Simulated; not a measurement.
# CH8AsBSi: single points with varied inputs, part 2 of 2

Gaussian basis; the settings change from run to run.

### Step 9. SPW92/STO-3G

Set apart from the defaults: unrestricted orbitals, coordinates scaled by 1.05, density fitting with cc-pVTZ-jkfit.

Input file in.yaml:

```yaml
crystal:
  periodic: [false, false, false]
  atoms:
    - {symbol: Si, position_ang: [-0.914077, 1.665640, -0.179030]}
    - {symbol: C, position_ang: [0.021406, 0.318568, 0.946137]}
    - {symbol: B, position_ang: [1.007227, -0.523241, -0.016290]}
    - {symbol: As, position_ang: [0.368012, -2.177381, -1.163568]}
    - {symbol: H, position_ang: [-1.844378, 0.951735, -1.207791]}
    - {symbol: H, position_ang: [-1.781057, 2.585993, 0.736393]}
    - {symbol: H, position_ang: [0.111089, 2.549240, -0.954945]}
    - {symbol: H, position_ang: [-0.814507, -0.290703, 1.445782]}
    - {symbol: H, position_ang: [0.581142, 0.935211, 1.738489]}
    - {symbol: H, position_ang: [2.158016, -0.086752, -0.277360]}
    - {symbol: H, position_ang: [-0.491028, -2.927176, -0.051430]}
    - {symbol: H, position_ang: [1.678899, -3.058991, -0.980686]}
basis:
  gaussian: {orbitals: STO-3G, fitting: {mean_field: cc-pVTZ-jkfit}}
magnetization: {spin_polarized: true, initial_magnetization: 0}
hamiltonian: {xc: {name: SPW92}}
output: {forces: true}
```

Launch:

```console
$ dft run in.yaml --threads 4 --pin off --events-out ev --progress --plain --max-ram 10444MiB
```

The log of the run:

```text
Functional definition: SPW92
  name "SPW92"
  cite "Dirac, Proc. Camb. Phil. Soc. 26, 376 (1930) doi:10.1017/S0305004100016108"
  cite "Slater, Phys. Rev. 81, 385 (1951) doi:10.1103/PhysRev.81.385"
  cite "Perdew & Wang, Phys. Rev. B 45, 13244 (1992) doi:10.1103/PhysRevB.45.13244"
  exchange = slater_x
  correlation = pw_c
726 factors; integrals over basis functions are off by at most 1.7e-2 eV
mean field evaluation 1: about -69612.2174 eV, gradient 1.4e1 eV
mean field evaluation 2: about -69611.6793 eV, gradient 1.6e1 eV
mean field evaluation 4: about -69613.4794 eV, gradient 7.5e-1 eV
mean field evaluation 8: about -69613.4847 eV, gradient 4.7e-3 eV
mean field -69613.48468321 eV, -2558.2483763932 hartree, gradient 2.3e-5 eV, S^2 0.000000; 0 other end points of the search recorded, 0 dependent functions left out
the calculation of the forces begins
reference -69613.48470652 eV, -2558.2483772500 hartree; 33, 33 occupied and 12, 12 virtual orbitals, 726 factors
Total energy: -69613.48470652 eV, -2558.2483772500 hartree
Atom 0 at    -0.914077     1.665640    -0.179030 Å, force    -0.202132     0.323500    -0.486687 eV/Å
Atom 1 at     0.021406     0.318568     0.946137 Å, force    -0.012461     0.189449    -0.423960 eV/Å
Atom 2 at     1.007227    -0.523241    -0.016290 Å, force    -0.279798    -0.351154    -0.636345 eV/Å
Atom 3 at     0.368012    -2.177381    -1.163568 Å, force     1.268862    -0.119133     2.999950 eV/Å
Atom 4 at    -1.844378     0.951735    -1.207791 Å, force     1.323846     0.993530     1.478600 eV/Å
Atom 5 at    -1.781057     2.585993     0.736393 Å, force     1.233822    -1.320467    -1.237119 eV/Å
Atom 6 at     0.111089     2.549240    -0.954945 Å, force    -1.438772    -1.263936     1.127909 eV/Å
Atom 7 at    -0.814507    -0.290703     1.445782 Å, force     1.240510     0.812150    -0.660094 eV/Å
Atom 8 at     0.581142     0.935211     1.738489 Å, force    -0.760440    -0.961378    -1.071693 eV/Å
Atom 9 at     2.158016    -0.086752    -0.277360 Å, force    -1.861450    -0.654681     0.474733 eV/Å
Atom 10 at    -0.491028    -2.927176    -0.051430 Å, force     1.371398     1.079917    -1.469448 eV/Å
Atom 11 at     1.678899    -3.058991    -0.980686 Å, force    -1.883383     1.272201    -0.095845 eV/Å
Dipole moment:    -0.067456     0.040223     0.249903 e Å
```

Run time: 0.3 s. Hardware: 4 threads of Intel Xeon 6975P-C, shared host.

Largest force 3.259 eV/Å, dipole 1.26 D, ⟨S²⟩ 0.000.

### Step 10. wB97M-V/6-31G*

Options: atoms shaken by 0.15 Å, high accuracy, the search for lower states set to light.

Input file in.yaml:

```yaml
crystal:
  periodic: [false, false, false]
  atoms:
    - {symbol: Si, position_ang: [-0.824708, 1.370467, -0.366181]}
    - {symbol: C, position_ang: [-0.072872, 0.351414, 1.020989]}
    - {symbol: B, position_ang: [0.902927, -0.273744, 0.069927]}
    - {symbol: As, position_ang: [0.331688, -2.170145, -1.403714]}
    - {symbol: H, position_ang: [-1.855484, 1.065150, -1.168691]}
    - {symbol: H, position_ang: [-1.715061, 2.619227, 0.514232]}
    - {symbol: H, position_ang: [0.092688, 2.274462, -0.585220]}
    - {symbol: H, position_ang: [-1.079230, -0.256056, 1.133226]}
    - {symbol: H, position_ang: [0.478804, 0.893267, 1.918533]}
    - {symbol: H, position_ang: [2.135562, -0.221285, -0.269559]}
    - {symbol: H, position_ang: [-0.571935, -2.745318, 0.189652]}
    - {symbol: H, position_ang: [1.836038, -2.756880, -1.016643]}
basis:
  gaussian: {orbitals: "6-31G*"}
hamiltonian: {xc: {name: wB97M-V}}
accuracy: high
scf: {lower_state_search: light}
```

Same command.

The log of the run:

```text
Functional definition: wB97M-V
  name "wB97M-V"
  cite "Mardirossian & Head-Gordon, J. Chem. Phys. 144, 214110 (2016) doi:10.1063/1.4952647"
  cite "Becke, J. Chem. Phys. 107, 8554 (1997) doi:10.1063/1.475007"
  cite "Vydrov & Van Voorhis, J. Chem. Phys. 133, 244103 (2010) doi:10.1063/1.3521275"
  # Of w^i u^j: cxij and so on, Table III.
  parameter omega = 0.3/bohr
  parameter cx = 0.15
  parameter cx01 = 1.007
  parameter cx10 = 0.259
  parameter css00 = 0.443
  parameter css04 = -1.437
  parameter css10 = -4.535
  parameter css20 = -3.390
  parameter css43 = 4.278
  parameter cos00 = 1.000
  parameter cos10 = 1.358
  parameter cos20 = 2.924
  parameter cos21 = -8.812
  parameter cos60 = -1.390
  parameter cos61 = 9.142
  parameter b = 6.0
  parameter c = 0.01
  gx(w, u) = 1 - cx + cx01*u + cx10*w
  gss(w, u) = css00 + css04*u^4 + css10*w + css20*w^2 + css43*w^4*u^3
  gos(w, u) = cos00 + cos10*w + (cos20 + cos21*u)*w^2 + (cos60 + cos61*u)*w^6
  exchange = spin_sum(e_x_unif_sr(omega)*gx(b97_w, b97_u_x)) + cx*exact_x_sr(omega) + exact_x_lr(omega)
  correlation = spin_sum(e_c_pw_mod_same_spin*gss(b97_w, b97_u_same))
      + integral(e_c_pw_mod_opposite_spin*gos(b97_w_opposite, b97_u_opposite)) + vv10(b, c)
2234 factors; integrals over basis functions are off by at most 4.6e-9 eV
440 factors; integrals over basis functions are off by at most 2.3e-9 eV
mean field evaluation 1: about -70542.2761 eV, gradient 2.5e1 eV
mean field evaluation 2: about -70543.0599 eV, gradient 1.8e1 eV
mean field evaluation 4: about -70543.8288 eV, gradient 6.8e-1 eV
mean field evaluation 8: about -70543.9379 eV, gradient 1.1e-1 eV
mean field evaluation 16: about -70543.9380 eV, gradient 2.7e-4 eV
mean field -70543.93796261 eV, -2592.4419037275 hartree, gradient 8.3e-8 eV, S^2 0.000000; 0 other end points of the search recorded, 0 dependent functions left out
reference -70543.93796770 eV, -2592.4419039144 hartree; 33, 33 occupied and 67, 67 virtual orbitals, 2234 factors
Total energy: -70543.93796770 eV, -2592.4419039144 hartree
```

Wall time 17 s (4 threads of Intel Xeon 6975P-C, shared host); peak memory 0.84 GiB.

### Step 11. The runs in one table

```
              level  charge  multiplicity               geometry  functions  energy (eV)   time
  revPBE/def2-TZVPD       0             1   shaken, point charge        243   -70556.851  2.1 s
wB97M-V/aug-cc-pVTZ      -1             2                relaxed        385   -70558.855   89 s
   wB97/aug-cc-pVDZ       0             1   shaken, point charge        181   -70564.696  2.2 s
  wB97M-V/def2-TZVP       0             1                relaxed        195   -70557.472  2.8 s
     r2SCAN/cc-pVTZ      -1             2  relaxed, point charge        249   -70560.019  5.5 s
r2SCANh/aug-cc-pVDZ       0             1                relaxed        181   -70559.186  2.9 s
       PBE/def2-SVP       0             1                relaxed        118   -70534.895  0.6 s
       SPW92/STO-3G       0             1                 scaled         45   -69613.485  0.3 s
     wB97M-V/6-31G*       0             1                 shaken        100   -70543.938   17 s
```

### Step 12. Outcome

What follows sums up all 2 parts.

```
                                         quantity                      value
                                             runs                          9
                                         quickest        SPW92/STO-3G, 0.3 s
                                          slowest  wB97M-V/aug-cc-pVTZ, 89 s
spread of total energies, same state and geometry                    24.3 eV
```

What this shows: Run time spans a factor of 295, from SPW92/STO-3G to wB97M-V/aug-cc-pVTZ. The jobs differ in tasks and options as well as level. 
